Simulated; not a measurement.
# SiRu: candidate structures, part 2 of 3

Which of 2 starting structures gives the lowest energy for SiRu? Each is relaxed alike.

DFT PBE, scalar-relativistic, plane waves, PAW. Earlier steps stand in the parts before.

### Step 4. Relaxing cell and atoms (candidate A)

The input, input.yaml:

```yaml
crystal:
  lattice:
    - [3.6924388232, 0.0, 0.0]
    - [-1.8462194116, 3.1977458228, 0.0]
    - [0.0, 0.0, 4.8266559162]
  atoms:
    - { symbol: Si, position: [0.0, 0.0, 0.0] }
    - { symbol: Si, position: [0.0, 0.0, 0.5] }
    - { symbol: Ru, position: [0.3333333333, 0.6666666667, 0.25] }
    - { symbol: Ru, position: [0.6666666667, 0.3333333333, 0.75] }
basis:
  ecutwfc: 420
kpoints:
  mp_grid: { grid: [12, 12, 10] }
hamiltonian:
  xc: pbe
scf:
  occupations: { method: gaussian, width: 0.1 }
output:
  forces: true
  stress: true
  eigenvalues: true
relax:
  adjacent_minimum: "off"
  f_tol: 0.01
  max_steps: 80
  cell: { stress_tol: 0.05 }
```

The run is started by

```console
$ dft run input.yaml --threads 1 --pin off --max-ram 2560MiB --backend cpu --events-out ev --progress --plain --runs-dir out
```

The program printed:

```text
Warning: RAYON_NUM_THREADS=1 ignored (pool sized by the plan → 1); use --threads N
Engine: dft, aarch64-unknown-linux-gnu
Pseudopotentials: kind: paw
Pseudopotential: Si, paw, valence charge 4, recommended cutoff 420 eV (normal), Si.paw
Pseudopotential: Ru, paw, valence charge 16, recommended cutoff 420 eV (normal), Ru.paw
Functional definition: PBE
  parameter kappa = 0.804
  parameter beta = 0.06672455060314922
  exchange = pbe_x(kappa = kappa, mu = beta*pi^2/3)
  correlation = pbe_c(beta = beta)
Crystal: 4 atoms, lattice volume = 56.991 Å³
Basis set: ecut = 420 eV, 1121 PW (Γ), exchange–correlation on 50×50×72 points (8 copies of the dense FFT grid, shifted against one another)
Bands: 24, of which v1, the nominal top of the filled ones, is band 20 counted from 1 (19 counted from 0)
Symmetry: 24 space group operations
Space group: P63/mmc (ITA 194), of the structure as read, at distance tolerance 3.8e-5 Å
k-points: 114 of 1440
Non-local potential: Si, projectors of the file, l = 0: 2, l = 1: 2, l = 2: 2
Non-local potential: Ru, projectors of the file, l = 0: 3, l = 1: 2, l = 2: 2, l = 3: 1
PAW form: soft (Blöchl's): semilocal exchange-correlation on the pseudo side does not see the compensation charge
PAW one-centre angular grid: Si, 110 points (default); XC on 64 Gauss nodes
PAW one-centre angular grid: Ru, 590 points (default); XC on 64 Gauss nodes
Initial density: superposition of atomic densities (neutral atoms: chi_scale 0, normalization atom), corrected by the library's trained network
Initial wavefunctions: pseudopotential atomic-orbital guess
Functional: x = pbe(κ = 0.804, μ = 0.2195149727645171), c = pbe(β = 0.06672455060314922)
SCF iter   1: F=—  HF=-13030.432836 eV  |F-HF|=—  |Δ(HF+E_count)|=         —  Δρ=7.88e-3  dr2=3.71e-2  ethr=1.77e-3  ⟨swp⟩=5.2  Hψ=12062  notcnv=0
preconditioner: auto → Kerker (q_TF=auto, 2.572 Å⁻¹)  [metal: Δε(μ)=0.018 eV  Ē_g=6.196 eV  σ=0.100 eV  W_gap=0.10  n_scr=20 (ndim 8)  ℏωp=24.1 eV  f_vac=0.000  D(μ)=0.62/eV (n_scr^D=2)]
SCF iter   2: F=—  HF=-13030.426835 eV  |F-HF|=—  |Δ(HF+E_count)|=   6.00e-3  Δρ=3.49e-3  dr2=7.54e-3  ethr=9.26e-5  ⟨swp⟩=1.0  Hψ=3650  notcnv=0
SCF iter   3: F=—  HF=-13030.425229 eV  |F-HF|=—  |Δ(HF+E_count)|=   1.61e-3  Δρ=7.15e-4  dr2=3.53e-4  ethr=1.89e-5  ⟨swp⟩=2.3  Hψ=3979  notcnv=0
SCF iter   4: F=—  HF=-13030.425160 eV  |F-HF|=—  |Δ(HF+E_count)|=   6.93e-5  Δρ=1.03e-4  dr2=4.65e-6  ethr=8.82e-7  ⟨swp⟩=2.1  Hψ=4342  notcnv=0
SCF iter   5: F=—  HF=-13030.425196 eV  |F-HF|=—  |Δ(HF+E_count)|=   3.66e-5  Δρ=3.27e-5  dr2=7.81e-7  ethr=1.16e-8  ⟨swp⟩=2.2  Hψ=4685  notcnv=0
SCF iter   6: F=-13030.425196 eV  HF=-13030.425196 eV  |F-HF|=5.88e-9  |Δ(HF+E_count)|=   2.67e-8  Δρ=8.54e-6  dr2=3.56e-8  ethr=2.50e-10  ⟨swp⟩=3.1  Hψ=11788  notcnv=0
SCF 1 converged in 6 iterations: F = -13030.425196 eV  dr2 = 3.56e-8
relax step   1: F+E_penalty+E_count = -13030.42519633 eV  Δ(F+E_penalty+E_count) = +0.000e0 eV  max|allowed force component| = 3.701e-17 eV/Å  Δτ_max = 0.0000 Å  P = +0.157 GPa  Ω = 56.991 Å³  (6 SCF iters, dr2 threshold 1.00e-7 eV, accepted)
Crystal: 4 atoms, lattice volume = 57.045 Å³
Initial density: handed on by an earlier stage of this run
Initial wavefunctions: those handed on with the density
iter 1 solved again at ethr=1.01e-7 eV; its pass at ethr=3.10e-3 eV (dr2=4.03e-5 eV) is discarded
SCF iter   1: F=—  HF=-13030.425438 eV  |F-HF|=—  |Δ(HF+E_count)|=         —  Δρ=1.74e-4  dr2=1.29e-5  ethr=1.01e-7  ⟨swp⟩=3.0  Hψ=14583  notcnv=0
preconditioner: auto → Kerker (q_TF=auto, 2.572 Å⁻¹)  [metal: Δε(μ)=0.035 eV  Ē_g=6.191 eV  σ=0.100 eV  W_gap=0.20  n_scr=20 (ndim 8)  ℏωp=24.1 eV  f_vac=0.000  D(μ)=0.57/eV (n_scr^D=2)]
SCF iter   2: F=—  HF=-13030.425475 eV  |F-HF|=—  |Δ(HF+E_count)|=   3.65e-5  Δρ=8.51e-5  dr2=2.79e-6  ethr=3.22e-8  ⟨swp⟩=1.7  Hψ=3288  notcnv=0
iter 3 did not close the SCF: its close was put off for the readings that it lacked (scf_convergence_deferred on its scf_iter line)
SCF iter   3: F=-13030.425475 eV  HF=-13030.425475 eV  |F-HF|=2.89e-9  |Δ(HF+E_count)|=   1.08e-7  Δρ=1.86e-5  dr2=1.60e-7  ethr=6.98e-9  ⟨swp⟩=2.0  Hψ=3604  notcnv=0
iter 4 did not close the SCF: its close was put off for the readings that it lacked (scf_convergence_deferred on its scf_iter line)
SCF iter   4: F=-13030.425475 eV  HF=-13030.425475 eV  |F-HF|=3.46e-10  |Δ(HF+E_count)|=   1.51e-8  Δρ=3.86e-6  dr2=9.63e-9  ethr=4.01e-10  ⟨swp⟩=2.4  Hψ=3960  notcnv=0
iter 5 did not close the SCF: its close was put off for the readings that it lacked (scf_convergence_deferred on its scf_iter line)
SCF iter   5: F=-13030.425475 eV  HF=-13030.425475 eV  |F-HF|=2.18e-11  |Δ(HF+E_count)|=   1.05e-9  Δρ=1.06e-6  dr2=5.83e-10  ethr=2.41e-11  ⟨swp⟩=2.0  Hψ=3943  notcnv=0
SCF iter   6: F=-13030.425475 eV  HF=-13030.425475 eV  |F-HF|=1.09e-11  |Δ(HF+E_count)|=  1.11e-10  Δρ=1.73e-7  dr2=9.70e-12  ethr=1.46e-12  ⟨swp⟩=1.4  Hψ=7790  notcnv=0
SCF 2 converged in 6 iterations: F = -13030.425475 eV  dr2 = 9.70e-12
relax step   2: F+E_penalty+E_count = -13030.42547458 eV  Δ(F+E_penalty+E_count) = -2.782e-4 eV  max|allowed force component| = 3.585e-17 eV/Å  Δτ_max = 0.0000 Å  P = -0.063 GPa  Ω = 57.045 Å³  energy of the carried Pulay correction = -2.449e-5 eV  (6 SCF iters, dr2 threshold 3.95e-7 eV, accepted)
Crystal: 4 atoms, lattice volume = 57.023 Å³
Basis set: ecut = 420 eV, 1097 PW (Γ), exchange–correlation on 50×50×72 points (8 copies of the dense FFT grid, shifted against one another)
iter 1 solved again at ethr=5.95e-8 eV; its pass at ethr=3.10e-3 eV (dr2=2.38e-5 eV) is discarded
SCF iter   1: F=—  HF=-13030.425476 eV  |F-HF|=—  |Δ(HF+E_count)|=         —  Δρ=1.48e-4  dr2=1.80e-5  ethr=5.95e-8  ⟨swp⟩=2.9  Hψ=14841  notcnv=0
preconditioner: auto → Kerker (q_TF=auto, 2.572 Å⁻¹)  [metal: Δε(μ)=0.035 eV  Ē_g=6.193 eV  σ=0.100 eV  W_gap=0.20  n_scr=20 (ndim 8)  ℏωp=24.1 eV  f_vac=0.000  D(μ)=0.57/eV (n_scr^D=2)]
SCF iter   2: F=—  HF=-13030.425512 eV  |F-HF|=—  |Δ(HF+E_count)|=   3.54e-5  Δρ=6.42e-5  dr2=3.44e-6  ethr=4.49e-8  ⟨swp⟩=1.9  Hψ=3435  notcnv=0
iter 3 did not close the SCF: its close was put off for the readings that it lacked (scf_convergence_deferred on its scf_iter line)
SCF iter   3: F=-13030.425511 eV  HF=-13030.425511 eV  |F-HF|=4.10e-8  |Δ(HF+E_count)|=   6.10e-7  Δρ=1.28e-5  dr2=8.41e-8  ethr=8.59e-9  ⟨swp⟩=2.0  Hψ=3624  notcnv=0
iter 4 did not close the SCF: its close was put off for the readings that it lacked (scf_convergence_deferred on its scf_iter line)
SCF iter   4: F=-13030.425511 eV  HF=-13030.425511 eV  |F-HF|=4.07e-10  |Δ(HF+E_count)|=   1.13e-8  Δρ=1.37e-6  dr2=1.08e-9  ethr=2.10e-10  ⟨swp⟩=2.5  Hψ=4826  notcnv=0
iter 5 did not close the SCF: its close was put off for the readings that it lacked (scf_convergence_deferred on its scf_iter line)
SCF iter   5: F=-13030.425511 eV  HF=-13030.425511 eV  |F-HF|=3.46e-11  |Δ(HF+E_count)|=  5.46e-12  Δρ=3.57e-7  dr2=8.21e-11  ethr=2.70e-12  ⟨swp⟩=2.2  Hψ=4651  notcnv=0
SCF iter   6: F=-13030.425511 eV  HF=-13030.425511 eV  |F-HF|=0.00e0  |Δ(HF+E_count)|=  1.09e-11  Δρ=1.06e-7  dr2=8.43e-12  ethr=1.00e-12  ⟨swp⟩=1.2  Hψ=5959  notcnv=0
SCF 3 converged in 6 iterations: F = -13030.425511 eV  dr2 = 8.43e-12
relax step   3: F+E_penalty+E_count = -13030.42551099 eV  Δ(F+E_penalty+E_count) = -3.641e-5 eV  max|allowed force component| = 1.018e-16 eV/Å  Δτ_max = 0.0000 Å  P = +0.007 GPa  Ω = 57.023 Å³  energy of the carried Pulay correction = -2.068e-5 eV  (6 SCF iters, dr2 threshold 1.05e-7 eV, accepted)
Initial wavefunctions: pseudopotential atomic-orbital guess (no wavefunctions were taken with the density)
iter 1 solved again at ethr=2.12e-7 eV; its pass at ethr=3.10e-3 eV (dr2=8.48e-5 eV) is discarded
SCF iter   1: F=—  HF=-13030.425492 eV  |F-HF|=—  |Δ(HF+E_count)|=         —  Δρ=6.61e-6  dr2=4.29e-9  ethr=2.12e-7  ⟨swp⟩=3.1  Hψ=19482  notcnv=0
eigensolver tolerance schedule: the retry pair's looser diagonalisation over-reported the residual by 19754.24 of it (diagonalisation noise at an unbounded share of the residual, at the tolerance the schedule requests for it); recorded, not acted on — ethr = c·dr2/N_el stays at c = 1.0e-1
preconditioner: auto → Kerker (q_TF=auto, 2.572 Å⁻¹)  [metal: Δε(μ)=0.035 eV  Ē_g=6.192 eV  σ=0.100 eV  W_gap=0.20  n_scr=20 (ndim 8)  ℏωp=24.1 eV  f_vac=0.000  D(μ)=0.57/eV (n_scr^D=2)]
SCF iter   2: F=—  HF=-13030.425528 eV  |F-HF|=—  |Δ(HF+E_count)|=   3.66e-5  Δρ=3.22e-6  dr2=9.00e-10  ethr=1.07e-11  ⟨swp⟩=3.1  Hψ=6825  notcnv=0
iter 3 did not close the SCF: its close was put off for the readings that it lacked (scf_convergence_deferred on its scf_iter line)
SCF iter   3: F=-13030.425528 eV  HF=-13030.425528 eV  |F-HF|=6.00e-11  |Δ(HF+E_count)|=  7.37e-10  Δρ=5.82e-7  dr2=3.19e-11  ethr=2.25e-12  ⟨swp⟩=3.0  Hψ=5196  notcnv=0
iter 4 did not close the SCF: its close was put off for the readings that it lacked (scf_convergence_deferred on its scf_iter line)
SCF iter   4: F=-13030.425528 eV  HF=-13030.425528 eV  |F-HF|=1.82e-12  |Δ(HF+E_count)|=  6.37e-11  Δρ=1.51e-7  dr2=3.68e-12  ethr=1.00e-12  ⟨swp⟩=1.0  Hψ=2736  notcnv=0
iter 5 did not close the SCF: its close was put off for the readings that it lacked (scf_convergence_deferred on its scf_iter line)
SCF iter   5: F=-13030.425528 eV  HF=-13030.425528 eV  |F-HF|=0.00e0  |Δ(HF+E_count)|=  1.82e-12  Δρ=1.65e-8  dr2=1.61e-13  ethr=1.00e-12  ⟨swp⟩=1.0  Hψ=2736  notcnv=0
iter 6 did not close the SCF: its close was put off for the readings that it lacked (scf_convergence_deferred on its scf_iter line)
SCF iter   6: F=-13030.425528 eV  HF=-13030.425528 eV  |F-HF|=5.46e-12  |Δ(HF+E_count)|=  1.82e-12  Δρ=7.58e-9  dr2=3.94e-14  ethr=1.00e-12  ⟨swp⟩=1.0  Hψ=2736  notcnv=0
SCF iter   7: F=-13030.425528 eV  HF=-13030.425528 eV  |F-HF|=1.82e-12  |Δ(HF+E_count)|=    0.00e0  Δρ=3.22e-9  dr2=3.61e-15  ethr=1.00e-12  ⟨swp⟩=2.0  Hψ=6152  notcnv=0
SCF 4 converged in 7 iterations: F = -13030.425528 eV  dr2 = 3.61e-15
relax step   4: F+E_penalty+E_count = -13030.42552832 eV  Δ(F+E_penalty+E_count) = -1.733e-5 eV  max|allowed force component| = 8.674e-17 eV/Å  Δτ_max = 0.0000 Å  P = +0.007 GPa  Ω = 57.023 Å³  stress off target by 1.16e-2 GPa  SCF on the basis re-selected at this cell (its energy is not comparable with the rows above)  (7 SCF iters)
basis re-selected at this cell: Δ(F+E_penalty+E_count) = -1.733e-5 eV, ΔP = -0.000 GPa vs the last step (what re-selecting the basis moved, of the pressure what is left beyond the Pulay correction that the steps carried, after the strain that the cell walked since its last selection, with what the two solves' SCF thresholds leave and, on support functions, any second-order correction that the steps lacked; it is no measure of the basis error at this ecutwfc). This SCF's stress stands 1.16e-2 GPa from its target on what of the cell is left free (relax.cell.stress_tol is 5.00e-2 GPa) and its largest allowed force component is 8.67e-17 eV/Å (relax.f_tol is 1.00e-2 eV/Å): within both
SCF converged after 7 iterations
Free energy (F): -13030.425528 eV
Harris-Foulkes:  -13030.425528 eV  (|F-HF|=1.82e-12)
Internal energy: -13030.422689 eV  (E = F + TS)
E sigma→0 (E₀):  -13030.424108 eV
Entropy (-TS):   -0.002840 eV (-0.710 meV/atom)
Fermi energy:    16.264701 eV
--- Per-component energies (eV) ---
  E_band       = -247.561760
  E_kinetic    = 1123.993353
  E_local      = -3595.308591  (includes V_loc(G=0)·N_el)
  E_nonlocal   = 741.181251
  E_hartree    = 1255.823248
  E_xc         = -495.303728
  E_vxc        = -577.047444  (∫ρ·V_xc dr)
  E_paw        = -7949.558700  (= ΣΔE_a)
  E_vpaw       = -452.026495  (= ΣTr[D̂ρ^β])
  E_aug_tail   = -0.000329  (compensation charges beyond the density's cutoff)
  E_ewald      = -4111.249194
  E_smearing   = -0.002840  (= −TS)
  E_closure    = 0.000000  (closes the sum)
  Σ components = -13030.425528   (vs F -13030.425528, Δ=0.00e0)
--- Forces (eV/Å), atoms counted from 1 ---
  atom   1  Si     0.00000000    -0.00000000     0.00000000
  atom   2  Si     0.00000000    -0.00000000     0.00000000
  atom   3  Ru     0.00000000     0.00000000     0.00000000
  atom   4  Ru     0.00000000    -0.00000000     0.00000000
  max |Σ_I F_I| component: 4.63e-18 eV/Å
--- Stress (GPa, compression-positive) ---
        0.005194       0.000000      -0.000000
        0.000000       0.005194      -0.000000
       -0.000000      -0.000000       0.011586
  P = ⅓ Tr σ = 0.0073 GPa (0.073 kbar)
--- Band table (eV; the first three rows and the last of 114) ---
  k-point 0: bands = ["-56.1776", "-56.1604", "-26.3185", "-26.3185", "-26.2778", "-26.2778", "-26.1927", "-26.0415", "4.0151", "9.0254", "10.6149", "11.5566", "11.5566", "13.3955", "13.3955", "13.4690", "13.4690", "14.2351", "14.2351", "14.2604", "16.6526", "20.7126", "21.8300", "21.8300"]
  k-point 1: bands = ["-56.1772", "-56.1608", "-26.3175", "-26.3175", "-26.2788", "-26.2788", "-26.1891", "-26.0453", "4.0824", "8.6099", "11.0048", "11.5514", "11.5514", "13.2268", "13.2268", "13.4811", "13.4811", "14.2393", "14.4619", "14.4619", "16.8017", "20.6848", "21.6233", "21.6233"]
  k-point 2: bands = ["-56.1760", "-56.1621", "-26.3146", "-26.3146", "-26.2817", "-26.2817", "-26.1785", "-26.0562", "4.2832", "7.8460", "11.5514", "11.5514", "11.6906", "12.8199", "12.8199", "13.7169", "13.7169", "14.1665", "14.7998", "14.7998", "17.2422", "20.6184", "21.0267", "21.0267"]
  k-point 113: bands = ["-56.1674", "-56.1674", "-26.3313", "-26.3313", "-26.3232", "-26.3232", "-26.0999", "-26.0999", "7.0545", "7.0545", "10.9524", "10.9524", "12.6922", "12.6922", "13.3176", "13.3176", "14.6976", "14.6976", "14.7092", "14.7092", "17.1908", "17.1908", "17.3052", "17.3052"]
--- Relaxed structure (3 steps of the walk, 3 accepted, 1 SCFs on fresh bases) ---
  F+E_penalty+E_count = -13030.42552832 eV   max|allowed force component| = 8.674e-17 eV/Å   (the final SCF, on the basis selected at the relaxed cell)
  cell:  # Å, volume = 57.0227 Å³
    - [3.69775120573101, 0.0, 0.0]
    - [-1.848875602865505, 3.2023464810375923, 0.0]
    - [0.0, 0.0, 4.8155075075720974]
  atoms:
    - { symbol: Si, position: [-6.072274766833509e-35, -1.2049468478500898e-34, 0.0] }
    - { symbol: Si, position: [-5.874270503244841e-35, -1.203378417198804e-34, 0.5] }
    - { symbol: Ru, position: [0.33333333333333337, 0.6666666666666669, 0.25] }
    - { symbol: Ru, position: [0.6666666666666667, 0.3333333333333333, 0.7500000000000001] }
```

It took 36 s on 1 thread of Arm Neoverse V1, shared host; peak memory 0.41 GiB.

Relaxation path:

```
step  energy from step 1 (eV/cell)  largest force component (eV/Å)  pressure (GPa)  volume (Å³)
   1                        0.0000                          0.0000            0.16        56.99
   2                       -0.0003                          0.0000           -0.06        57.05
   3                       -0.0003                          0.0000            0.01        57.02
   4                       -0.0003                          0.0000            0.01        57.02
```

Step 1 is the start. Step 4 repeats the geometry before it on a plane-wave basis chosen anew for that cell, so its energy need not be comparable with the rows above.

|  | before | after | change |
| --- | --- | --- | --- |
| a (Å) | 3.692 | 3.698 | +0.1 % |
| b (Å) | 3.692 | 3.698 | +0.1 % |
| c (Å) | 4.827 | 4.816 | -0.2 % |
| volume (Å³/atom) | 14.25 | 14.26 | +0.1 % |
| shortest distance (Å) | 2.413 | 2.408 | -0.2 % |
| space group (0.01 Å) | P6_3/mmc | P6_3/mmc | same |

The run keeps the 24 symmetry operations of the start, so it could not have lowered the symmetry.

### Step 5. The same system, input altered

The input, input.yaml:

```yaml
crystal:
  lattice:
    - [1.95676489, 0.0, 0.0]
    - [-0.97838244, 1.6946081, 0.0]
    - [0.0, 0.0, 2.54825582]
  atoms:
    - { symbol: Si, position: [0.0, 0.0, 0.0] }
    - { symbol: Si, position: [0.0, 0.0, 0.5] }
    - { symbol: Ru, position: [0.3333333333, 0.6666666667, 0.25] }
    - { symbol: Ru, position: [0.6666666667, 0.3333333333, 0.75] }
basis:
  ecutwfc: 420
kpoints:
  mp_grid: { grid: [12, 12, 10] }
hamiltonian:
  xc: pbe
scf:
  occupations: { method: gaussian, width: 0.1 }
  max_iter: 80
output:
  forces: true
  eigenvalues: true
  stress: true
```

The run is started by

```console
$ dft run input.yaml --threads 1 --pin off --max-ram 2560MiB --backend cpu --events-out ev --progress --plain --runs-dir out
```

The program printed, cut to the lines that bear on the results:

```text
Warning: RAYON_NUM_THREADS=1 ignored (pool sized by the plan → 1); use --threads N
[...]
[... 4 set-up lines as earlier in the session ...]
[...]
Crystal: 4 atoms, lattice volume = 8.450 Å³
[...]
  atom   1  Si     0.00000000     0.00000000     0.00000000
  atom   2  Si    -0.00000000     0.00000000     0.00000000
  atom   3  Ru     0.00000000    -0.00000000     0.00000000
  atom   4  Ru    -0.00000000     0.00000000     0.00000000
[...]
--- Stress (GPa, compression-positive) ---
    15467.921569      -0.000000       0.000000
       -0.000000   15467.921569       0.000000
        0.000000       0.000000   15379.643143
  P = ⅓ Tr σ = 15438.4954 GPa (154384.954 kbar)
--- Band table (eV; the first three rows and the last of 114) ---
[... band rows left out ...]
[...]
```

It took 6.7 s on 1 thread of Arm Neoverse V1, shared host; peak memory 0.29 GiB.

### Step 6. Checking the result

This run ends as converged. It gives a pressure of 15438 GPa, far from the sound run.

A unit slip has squeezed all distances to about half. The shortest distance in the input is 1.27 Å, between atoms 1 (Si) and 2 (Si).

Fix: give the lengths in the unit that the input reads.

```csv
run,ending,energy change,pressure (GPa),gap (eV),force (eV/Å),cycles,time
step 4,converged,0,0.0,0.00,0.00,-,36 s
altered,converged,+129.01 eV/atom,15438.5,0.00,0.00,8,6.7 s
```

Changing the structure moves the energy by +129.01 eV/atom, and the pressure goes from 0.0 to 15438.5 GPa.

### Step 7. Candidate B: wurtzite type (P6_3mc, No. 186)

It takes space group P6_3mc (No. 186, hexagonal). Conventional cell: a = 3.406 Å, b = 3.406 Å, c = 5.454 Å, α = 90.00°, β = 90.00°, γ = 120.00°. Si (site symmetry 3m) is surrounded by 4 Ru at 2.07 to 2.08 Å. Around Ru (site symmetry 3m) lie 4 Si at 2.07 to 2.08 Å.

```
CELL_PARAMETERS angstrom
3.40594 0.00000 0.00000
-1.70297 2.94963 0.00000
0.00000 0.00000 5.45449
ATOMIC_POSITIONS crystal
Si 0.33333 0.66667 0.00000
Si 0.66667 0.33333 0.50000
Ru 0.33333 0.66667 0.38210
Ru 0.66667 0.33333 0.88210
```

### Step 8. Quick check of gap, pressure and forces (candidate B)

The input, input.yaml:

```yaml
crystal:
  lattice:
    - [3.4059353524, 0.0, 0.0]
    - [-1.7029676761, 2.9496265388, 0.0]
    - [0.0, 0.0, 5.4544880123]
  atoms:
    - { symbol: Si, position: [0.3333333333, 0.6666666667, 0.0] }
    - { symbol: Si, position: [0.6666666667, 0.3333333333, 0.5] }
    - { symbol: Ru, position: [0.3333333333, 0.6666666667, 0.3821] }
    - { symbol: Ru, position: [0.6666666667, 0.3333333333, 0.8821] }
basis:
  ecutwfc: 420
kpoints:
  mp_grid: { grid: [6, 6, 4] }
hamiltonian:
  xc: pbe
scf:
  occupations: { method: gaussian, width: 0.1 }
  lower_state_search: "off"
output:
  forces: true
  stress: true
  eigenvalues: true
```

The run is started by

```console
$ dft run input.yaml --threads 1 --pin off --max-ram 2560MiB --backend cpu --events-out ev --progress --plain --runs-dir out
```

The program printed, cut to the lines that bear on the results:

```text
Warning: RAYON_NUM_THREADS=1 ignored (pool sized by the plan → 1); use --threads N
[...]
[... 4 set-up lines as earlier in the session ...]
[...]
Crystal: 4 atoms, lattice volume = 54.797 Å³
[...]
  atom   1  Si    -0.00000000     0.00000000    -0.17394084
  atom   2  Si     0.00000000    -0.00000000    -0.17394084
  atom   3  Ru    -0.00000000     0.00000000     0.17393452
  atom   4  Ru     0.00000000    -0.00000000     0.17393452
[...]
--- Stress (GPa, compression-positive) ---
       79.546382      -0.000000       0.000000
       -0.000000      79.546382      -0.000000
        0.000000      -0.000000      67.185646
  P = ⅓ Tr σ = 75.4261 GPa (754.261 kbar)
--- Band table (eV; the first three rows and the last of 21) ---
[... band rows left out ...]
[...]
```

It took 2.7 s on 1 thread of Arm Neoverse V1, shared host; peak memory 0.31 GiB.

Read-out: pressure 75.4 GPa, largest force 0.17 eV/Å, gap on this mesh none (metal). With stress or forces this large, a rough relaxation on a coarse mesh goes ahead of the careful one.

(Part 2 of 3 ends here.)
